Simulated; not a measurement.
# Y3Rh: one candidate structure

Aim: relax Y3Rh from this start, structure listed in a database for this formula (Pnma, No. 62), and see where it ends.

Computed with an electronic-structure code (DFT PBE, scalar-relativistic, plane waves, PAW, unless a step's input says otherwise).

## Step 1: The structure to begin with

Symmetry: Pnma, No. 62, orthorhombic system. Conventional cell: a = 7.155 Å, b = 9.594 Å, c = 6.360 Å, α = 90.00°, β = 90.00°, γ = 90.00°. Y (site symmetry m) has 2 Rh at 2.75 to 2.87 Å as nearest neighbours. Y (site symmetry 1) has 2 Rh at 2.84 to 2.88 Å as nearest neighbours. Rh (site symmetry m) has 6 Y at 2.75 to 2.88 Å as nearest neighbours.

Structure file:

```xyz
16
Lattice="7.1552 0.0000 0.0000 0.0000 9.5939 0.0000 0.0000 0.0000 6.3600" Properties=species:S:1:pos:R:3 pbc="T T T"
Y     0.2791    2.3985    4.0717
Y     6.8760    7.1954    2.2883
Y     3.2985    7.1954    0.8917
Y     3.8567    2.3985    5.4683
Y     1.2344    0.6226    1.1137
Y     5.9208    8.9714    5.2463
Y     2.3432    8.9714    4.2937
Y     5.9208    5.4195    5.2463
Y     4.8120    0.6226    2.0663
Y     1.2344    4.1744    1.1137
Y     4.8120    4.1744    2.0663
Y     2.3432    5.4195    4.2937
Rh    2.7276    2.3985    2.8251
Rh    4.4276    7.1954    3.5349
Rh    0.8500    7.1954    6.0051
Rh    6.3051    2.3985    0.3549
```

## Step 2: A first look at the start

input.yaml reads:

```yaml
crystal:
  lattice:
    - [7.1551565201, 0.0, 0.0]
    - [0.0, 9.5939287308, 0.0]
    - [0.0, 0.0, 6.3599966607]
  atoms:
    - { symbol: "Y", position: [0.03900821, 0.25, 0.64020081] }
    - { symbol: "Y", position: [0.9609918, 0.75, 0.35979919] }
    - { symbol: "Y", position: [0.4609918, 0.75, 0.14020081] }
    - { symbol: "Y", position: [0.5390082, 0.25, 0.85979919] }
    - { symbol: "Y", position: [0.17251778, 0.06489196, 0.17511464] }
    - { symbol: "Y", position: [0.82748222, 0.93510804, 0.82488536] }
    - { symbol: "Y", position: [0.32748222, 0.93510804, 0.67511464] }
    - { symbol: "Y", position: [0.82748222, 0.56489196, 0.82488536] }
    - { symbol: "Y", position: [0.67251778, 0.06489196, 0.32488536] }
    - { symbol: "Y", position: [0.17251778, 0.43510804, 0.17511464] }
    - { symbol: "Y", position: [0.67251778, 0.43510804, 0.32488536] }
    - { symbol: "Y", position: [0.32748222, 0.56489196, 0.67511464] }
    - { symbol: Rh, position: [0.38120355, 0.25, 0.44420282] }
    - { symbol: Rh, position: [0.61879645, 0.75, 0.55579718] }
    - { symbol: Rh, position: [0.11879645, 0.75, 0.94420282] }
    - { symbol: Rh, position: [0.88120355, 0.25, 0.05579718] }
basis:
  ecutwfc: 420
kpoints:
  mp_grid: { grid: [4, 2, 4] }
hamiltonian:
  xc: pbe
scf:
  occupations: { method: gaussian, width: 0.1 }
  lower_state_search: "off"
output:
  forces: true
  stress: true
  eigenvalues: true
```

Run with:

```sh
dft run input.yaml --threads 1 --pin off --max-ram 2560MiB --backend cpu --events-out ev --progress --plain --runs-dir out
```

The log of the run (excerpt; [...] marks lines left out):

```text
[...]
SCF converged after 8 iterations
Free energy (F): -71803.741379 eV
[...]
E sigma→0 (E₀):  -71803.686452 eV
Entropy (-TS):   -0.109854 eV (-6.866 meV/atom)
Fermi energy:    11.342357 eV
[...]
--- Forces (eV/Å), atoms counted from 1 ---
  atom   1  Y     -0.12891841     0.00000000     0.01089693
  atom   2  Y      0.12891841    -0.00000000    -0.01089693
  atom   3  Y      0.12891841    -0.00000000     0.01089693
  atom   4  Y     -0.12891841     0.00000000    -0.01089693
  atom   5  Y      0.06822062    -0.01568047    -0.01417449
  atom   6  Y     -0.06822062     0.01568047     0.01417449
  atom   7  Y     -0.06822062     0.01568047    -0.01417449
  atom   8  Y     -0.06822062    -0.01568047     0.01417449
[...]
--- Stress (GPa, compression-positive) ---
        0.383625       0.000000       0.000000
        0.000000      -0.191816      -0.000000
        0.000000      -0.000000      -0.179471
  P = ⅓ Tr σ = 0.0041 GPa (0.041 kbar)
--- Band table (eV; the first three rows and the last of 18) ---
[...]
```

Run time: 36 s. Hardware: 1 thread of AMD EPYC 7R43 (Zen 3), shared host; peak memory 1.1 GiB.

From the probe: pressure 0.0 GPa, largest force 0.13 eV/Å, gap on this mesh none (metal). The gap decides the next run's mesh: 6×4×6 points.

## Step 3: Full relaxation

input.yaml, as its differences from that of step 2:

```diff
@@ -25,3 +25,3 @@
 kpoints:
-  mp_grid: { grid: [4, 2, 4] }
+  mp_grid: { grid: [6, 4, 6] }
 hamiltonian:
@@ -30,3 +30,2 @@
   occupations: { method: gaussian, width: 0.1 }
-  lower_state_search: "off"
 output:
@@ -35 +34,6 @@
   eigenvalues: true
+relax:
+  adjacent_minimum: "off"
+  f_tol: 0.01
+  max_steps: 80
+  cell: { stress_tol: 0.05 }
```

Run with:

```sh
dft run input.yaml --threads 1 --pin off --max-ram 2560MiB --backend cpu --events-out ev --progress --plain --runs-dir out
```

The log of the run:

```text
Warning: RAYON_NUM_THREADS=1 ignored (pool sized by the plan → 1); use --threads N
Engine: dft, x86_64-unknown-linux-gnu
Pseudopotentials: kind: paw
Pseudopotential: Y, paw, valence charge 11, recommended cutoff 420 eV (normal), Y.paw
Pseudopotential: Rh, paw, valence charge 17, recommended cutoff 420 eV (normal), Rh.paw
Functional definition: PBE
  parameter kappa = 0.804
  parameter beta = 0.06672455060314922
  exchange = pbe_x(kappa = kappa, mu = beta*pi^2/3)
  correlation = pbe_c(beta = beta)
Crystal: 16 atoms, lattice volume = 436.589 Å³
Basis set: ecut = 420 eV, 8511 PW (Γ), exchange–correlation on 96×144×90 points (8 copies of the dense FFT grid, shifted against one another)
Bands: 120, of which v1, the nominal top of the filled ones, is band 100 counted from 1 (99 counted from 0)
Symmetry: 8 space group operations
Space group: Pnma (ITA 62), of the structure as read, at distance tolerance 7.6e-5 Å
k-points: 48 of 144
Non-local potential: Y, projectors of the file, l = 0: 3, l = 1: 2, l = 2: 2, l = 3: 1
Non-local potential: Rh, projectors of the file, l = 0: 3, l = 1: 2, l = 2: 2, l = 3: 1
PAW form: soft (Blöchl's): semilocal exchange-correlation on the pseudo side does not see the compensation charge
PAW one-centre angular grid: Y, 590 points (default); XC on 64 Gauss nodes
PAW one-centre angular grid: Rh, 590 points (default); XC on 64 Gauss nodes
Initial density: superposition of atomic densities (neutral atoms: chi_scale 0, normalization atom), corrected by the library's trained network
Initial wavefunctions: pseudopotential atomic-orbital guess
Functional: x = pbe(κ = 0.804, μ = 0.2195149727645171), c = pbe(β = 0.06672455060314922)
SCF iter   1: F=—  HF=-71803.733082 eV  |F-HF|=—  |Δ(HF+E_count)|=         —  Δρ=2.57e-3  dr2=2.87e-2  ethr=1.77e-3  ⟨swp⟩=6.2  Hψ=20268  notcnv=0
preconditioner: auto → Kerker (q_TF=auto, 2.395 Å⁻¹)  [metal: Δε(μ)=0.002 eV  Ē_g=3.129 eV  σ=0.100 eV  W_gap=0.01  n_scr=106 (ndim 8)  ℏωp=15.1 eV  f_vac=0.000  D(μ)=20.95/eV (n_scr^D=198)]
SCF iter   2: F=—  HF=-71803.752658 eV  |F-HF|=—  |Δ(HF+E_count)|=   1.96e-2  Δρ=1.77e-3  dr2=1.81e-2  ethr=1.43e-5  ⟨swp⟩=2.0  Hψ=8348  notcnv=0
SCF iter   3: F=—  HF=-71803.752176 eV  |F-HF|=—  |Δ(HF+E_count)|=   4.83e-4  Δρ=8.03e-4  dr2=3.77e-3  ethr=9.07e-6  ⟨swp⟩=2.0  Hψ=6945  notcnv=0
SCF iter   4: F=—  HF=-71803.751797 eV  |F-HF|=—  |Δ(HF+E_count)|=   3.79e-4  Δρ=3.08e-4  dr2=3.79e-4  ethr=1.88e-6  ⟨swp⟩=2.0  Hψ=6436  notcnv=0
SCF iter   5: F=—  HF=-71803.751748 eV  |F-HF|=—  |Δ(HF+E_count)|=   4.93e-5  Δρ=6.42e-5  dr2=2.13e-5  ethr=1.89e-7  ⟨swp⟩=2.0  Hψ=6666  notcnv=0
SCF iter   6: F=—  HF=-71803.752170 eV  |F-HF|=—  |Δ(HF+E_count)|=   4.22e-4  Δρ=2.08e-5  dr2=2.55e-6  ethr=1.07e-8  ⟨swp⟩=2.1  Hψ=7263  notcnv=0
SCF iter   7: F=—  HF=-71803.752170 eV  |F-HF|=—  |Δ(HF+E_count)|=   1.46e-7  Δρ=6.91e-6  dr2=2.86e-7  ethr=1.28e-9  ⟨swp⟩=2.6  Hψ=7986  notcnv=0
SCF iter   8: F=-71803.752170 eV  HF=-71803.752170 eV  |F-HF|=7.00e-9  |Δ(HF+E_count)|=   3.41e-8  Δρ=1.54e-6  dr2=1.44e-8  ethr=5.00e-11  ⟨swp⟩=8.4  Hψ=19368  notcnv=0
SCF 1 converged in 8 iterations: F = -71803.752170 eV  dr2 = 1.44e-8
relax step   1: F+E_penalty+E_count = -71803.75217011 eV  Δ(F+E_penalty+E_count) = +0.000e0 eV  max|allowed force component| = 9.792e-2 eV/Å  Δτ_max = 0.0000 Å  P = -0.001 GPa  Ω = 436.589 Å³  (8 SCF iters, dr2 threshold 1.00e-7 eV, accepted)
[... from here on, the SCF cycles and remarks between the steps are left out ...]
relax step   2: F+E_penalty+E_count = -71803.75452791 eV  Δ(F+E_penalty+E_count) = -2.358e-3 eV  max|allowed force component| = 6.966e-2 eV/Å  Δτ_max = 0.0612 Å  P = +0.255 GPa  Ω = 432.440 Å³  energy of the carried Pulay correction = +3.792e-4 eV  (7 SCF iters, dr2 threshold 5.99e-7 eV, accepted)
relax step   3: F+E_penalty+E_count = -71803.76873392 eV  Δ(F+E_penalty+E_count) = -1.421e-2 eV  max|allowed force component| = 2.068e-2 eV/Å  Δτ_max = 0.0298 Å  P = -0.151 GPa  Ω = 435.863 Å³  energy of the carried Pulay correction = +6.602e-5 eV  (6 SCF iters, dr2 threshold 5.83e-7 eV, accepted)
relax step   4: F+E_penalty+E_count = -71803.76964885 eV  Δ(F+E_penalty+E_count) = -9.149e-4 eV  max|allowed force component| = 1.395e-2 eV/Å  Δτ_max = 0.0039 Å  P = +0.025 GPa  Ω = 434.821 Å³  energy of the carried Pulay correction = +1.611e-4 eV  (6 SCF iters, dr2 threshold 9.38e-8 eV, accepted)
relax step   5: F+E_penalty+E_count = -71803.76979717 eV  Δ(F+E_penalty+E_count) = -1.483e-4 eV  max|allowed force component| = 1.110e-2 eV/Å  Δτ_max = 0.0020 Å  P = +0.008 GPa  Ω = 434.916 Å³  energy of the carried Pulay correction = +1.525e-4 eV  (6 SCF iters, dr2 threshold 1.22e-8 eV, accepted)
relax step   6: F+E_penalty+E_count = -71803.76988562 eV  Δ(F+E_penalty+E_count) = -8.845e-5 eV  max|allowed force component| = 1.728e-3 eV/Å  Δτ_max = 0.0046 Å  P = -0.007 GPa  Ω = 435.031 Å³  energy of the carried Pulay correction = +1.420e-4 eV  (6 SCF iters, dr2 threshold 7.70e-9 eV, accepted)
relax step   7: F+E_penalty+E_count = -71803.76973498 eV  Δ(F+E_penalty+E_count) = +1.506e-4 eV  max|allowed force component| = 1.730e-3 eV/Å  Δτ_max = 0.0000 Å  P = -0.007 GPa  Ω = 435.031 Å³  stress off target by 1.11e-2 GPa  SCF on the basis re-selected at this cell (its energy is not comparable with the rows above)  (8 SCF iters)
basis re-selected at this cell: Δ(F+E_penalty+E_count) = +1.506e-4 eV, ΔP = +0.000 GPa vs the last step (what re-selecting the basis moved, of the pressure what is left beyond the Pulay correction that the steps carried, after the strain that the cell walked since its last selection, with what the two solves' SCF thresholds leave and, on support functions, any second-order correction that the steps lacked; it is no measure of the basis error at this ecutwfc). The dense FFT grid was sized anew with the basis: this SCF ran on 50×64×45 points, the steps before it on 48×72×45, so part of this shift can come from that change (see relax.cell in the input reference). This SCF's stress stands 1.11e-2 GPa from its target on what of the cell is left free (relax.cell.stress_tol is 5.00e-2 GPa) and its largest allowed force component is 1.73e-3 eV/Å (relax.f_tol is 1.00e-2 eV/Å): within both
SCF converged after 8 iterations
Free energy (F): -71803.769735 eV
Harris-Foulkes:  -71803.769735 eV  (|F-HF|=2.91e-11)
Internal energy: -71803.665031 eV  (E = F + TS)
E sigma→0 (E₀):  -71803.717383 eV
Entropy (-TS):   -0.104704 eV (-6.544 meV/atom)
Fermi energy:    11.392611 eV
--- Per-component energies (eV) ---
  E_band       = -2259.899271
  E_kinetic    = 5957.641275
  E_local      = -18143.448235  (includes V_loc(G=0)·N_el)
  E_nonlocal   = 2028.827375
  E_hartree    = 6566.179893
  E_xc         = -2967.899270
  E_vxc        = -3503.159828  (∫ρ·V_xc dr)
  E_paw        = -48256.606124  (= ΣΔE_a)
  E_vpaw       = -1732.123238  (= ΣTr[D̂ρ^β])
  E_aug_tail   = 0.003596  (compensation charges beyond the density's cutoff)
  E_ewald      = -16988.363542
  E_smearing   = -0.104704  (= −TS)
  E_closure    = 0.000000  (closes the sum)
  Σ components = -71803.769735   (vs F -71803.769735, Δ=0.00e0)
--- Forces (eV/Å), atoms counted from 1 ---
  atom   1  Y      0.00173031     0.00000000    -0.00036111
  atom   2  Y     -0.00173031    -0.00000000     0.00036111
  atom   3  Y     -0.00173031    -0.00000000    -0.00036111
  atom   4  Y      0.00173031     0.00000000     0.00036111
  atom   5  Y     -0.00025607    -0.00069524     0.00017090
  atom   6  Y      0.00025607     0.00069524    -0.00017090
  atom   7  Y      0.00025607     0.00069524     0.00017090
  atom   8  Y      0.00025607    -0.00069524    -0.00017090
  atom   9  Y     -0.00025607    -0.00069524    -0.00017090
  atom  10  Y     -0.00025607     0.00069524     0.00017090
  atom  11  Y     -0.00025607     0.00069524    -0.00017090
  atom  12  Y      0.00025607    -0.00069524     0.00017090
  atom  13  Rh     0.00137888    -0.00000000    -0.00058959
  atom  14  Rh    -0.00137888     0.00000000     0.00058959
  atom  15  Rh    -0.00137888     0.00000000    -0.00058959
  atom  16  Rh     0.00137888    -0.00000000     0.00058959
  max |Σ_I F_I| component: 1.95e-18 eV/Å
--- Stress (GPa, compression-positive) ---
       -0.001365      -0.000000      -0.000000
       -0.000000      -0.007854       0.000000
       -0.000000       0.000000      -0.011072
  P = ⅓ Tr σ = -0.0068 GPa (-0.068 kbar)
--- Band table (eV; the first three rows and the last of 48) ---
  k-point 0: bands = ["-66.7438", "-66.7438", "-66.7438", "-66.7438", "-34.7235", "-34.7234", "-34.7194", "-34.7194", "-34.6639", "-34.6636", "-34.6612", "-34.6611", "-34.6238", "-34.6227", "-34.6213", "-34.6211", "-31.2700", "-31.2306", "-31.2294", "-31.2228", "-31.2221", "-31.2181", "-31.2094", "-31.2088", "-31.2057", "-31.2055", "-31.1966", "-31.1965", "-11.4879", "-11.4741", "-11.4715", "-11.4352", "-11.4155", "-11.4135", "-11.4122", "-11.4023", "-11.3650", "-11.3599", "-11.3490", "-11.3487", "-11.3277", "-11.3158", "-11.2628", "-11.2529", "-11.2500", "-11.2403", "-11.2011", "-11.1919", "-11.1883", "-11.1824", "-11.1649", "-11.1598", "-11.1585", "-11.1567", "-11.1522", "-11.1284", "-11.1228", "-11.1094", "-11.1044", "-11.0833", "-11.0604", "-11.0588", "-11.0534", "-11.0408", "6.1751", "7.8033", "8.2825", "8.3916", "8.3989", "8.4241", "8.4588", "8.5869", "8.5901", "8.6236", "8.6428", "8.7158", "8.8190", "8.8231", "8.8369", "8.9142", "8.9262", "8.9694", "9.0479", "9.0890", "9.0963", "9.1098", "9.1154", "9.2118", "9.3520", "9.6119", "9.9884", "10.0240", "10.1114", "10.8226", "10.8502", "10.9257", "10.9969", "11.2007", "11.2524", "11.3454", "11.3754", "11.4302", "11.6808", "11.6876", "11.7510", "11.7561", "11.9925", "12.0683", "12.1532", "12.2320", "12.2648", "12.5877", "12.6650", "12.6750", "12.7702", "12.8158", "13.0899", "13.2445", "13.3481", "13.3753"]
[... 3 lines left out ...]
--- Relaxed structure (6 steps of the walk, 6 accepted, 1 SCFs on fresh bases) ---
  F+E_penalty+E_count = -71803.76973498 eV   max|allowed force component| = 1.730e-3 eV/Å   (the final SCF, on the basis selected at the relaxed cell)
  cell:  # Å, volume = 435.0306 Å³
    - [7.184607422147203, 1.0927384084315077e-32, -2.361450274844193e-33]
    - [1.4651886904848852e-32, 9.532445520838088, -4.08027406821696e-18]
    - [-2.099019891490545e-33, -2.7048907884097604e-18, 6.352028061899924]
  atoms:
    - { symbol: Y, position: [0.036673560564242716, 0.24999999999999997, 0.6384246416637064] }
    - { symbol: Y, position: [0.9633264394357572, 0.7499999999999999, 0.36157535833629345] }
    - { symbol: Y, position: [0.46332643943575713, 0.7499999999999999, 0.1384246416637064] }
    - { symbol: Y, position: [0.5366735605642428, 0.24999999999999997, 0.8615753583362935] }
    - { symbol: Y, position: [0.17651400217779276, 0.06454960276306569, 0.17321193042080393] }
    - { symbol: Y, position: [0.8234859978222073, 0.9354503972369346, 0.8267880695791959] }
    - { symbol: Y, position: [0.3234859978222071, 0.9354503972369346, 0.6732119304208041] }
    - { symbol: Y, position: [0.8234859978222073, 0.5645496027630656, 0.8267880695791959] }
    - { symbol: Y, position: [0.6765140021777928, 0.06454960276306569, 0.326788069579196] }
    - { symbol: Y, position: [0.17651400217779276, 0.43545039723693424, 0.17321193042080393] }
    - { symbol: Y, position: [0.6765140021777928, 0.43545039723693424, 0.326788069579196] }
    - { symbol: Y, position: [0.3234859978222071, 0.5645496027630656, 0.6732119304208041] }
    - { symbol: Rh, position: [0.38317880746728283, 0.24999999999999997, 0.44724703677154776] }
    - { symbol: Rh, position: [0.6168211925327172, 0.7499999999999999, 0.5527529632284522] }
    - { symbol: Rh, position: [0.1168211925327171, 0.7499999999999999, 0.9472470367715476] }
    - { symbol: Rh, position: [0.8831788074672827, 0.24999999999999997, 0.05275296322845224] }
```

Wall time 14 min (1 thread of AMD EPYC 7R43 (Zen 3), shared host); peak memory 1.9 GiB.

The steps of the relaxation:

```
step  E - E(step 1) (eV/cell)  largest force component (eV/Å)  pressure (GPa)  volume (Å³)
   1                   0.0000                          0.0979            0.00       436.59
   2                  -0.0024                          0.0697            0.25       432.44
   3                  -0.0166                          0.0207           -0.15       435.86
   4                  -0.0175                          0.0139            0.03       434.82
   5                  -0.0176                          0.0111            0.01       434.92
   6                  -0.0177                          0.0017           -0.01       435.03
   7                  -0.0176                          0.0017           -0.01       435.03
```

Step 1 is the start. Step 7 repeats the geometry before it on a plane-wave basis chosen anew for that cell, so its energy need not be comparable with the rows above.

|  | before | after | change |
| --- | --- | --- | --- |
| a (Å) | 7.155 | 7.185 | +0.4 % |
| b (Å) | 9.594 | 9.532 | -0.6 % |
| c (Å) | 6.360 | 6.352 | -0.1 % |
| volume (Å³/atom) | 27.29 | 27.19 | -0.4 % |
| shortest distance (Å) | 2.748 | 2.770 | +0.8 % |
| space group (0.01 Å) | Pnma | Pnma | same |

Forces and stress were held to the start's 8 operations: a distortion of lower symmetry was not tested.

## Step 4: Results

Formation energies count from the elements, computed with the same settings in runs not shown here.

| quantity | value |
| --- | --- |
| cell | a = 7.185 Å, b = 9.532 Å, c = 6.352 Å, α = 90.00°, β = 90.00°, γ = 90.00° |
| space group | Pnma (No. 62) |
| volume | 27.19 Å³/atom |
| gap on the mesh | none (metal) |
| formation energy from the elements | -0.508 eV/atom |

The space group stayed Pnma, and from the first guess the volume went from 27.29 to 27.19 Å³/atom. With -0.51 eV/atom it lies under the elements, which doesn't yet make it stable against other compounds of them.
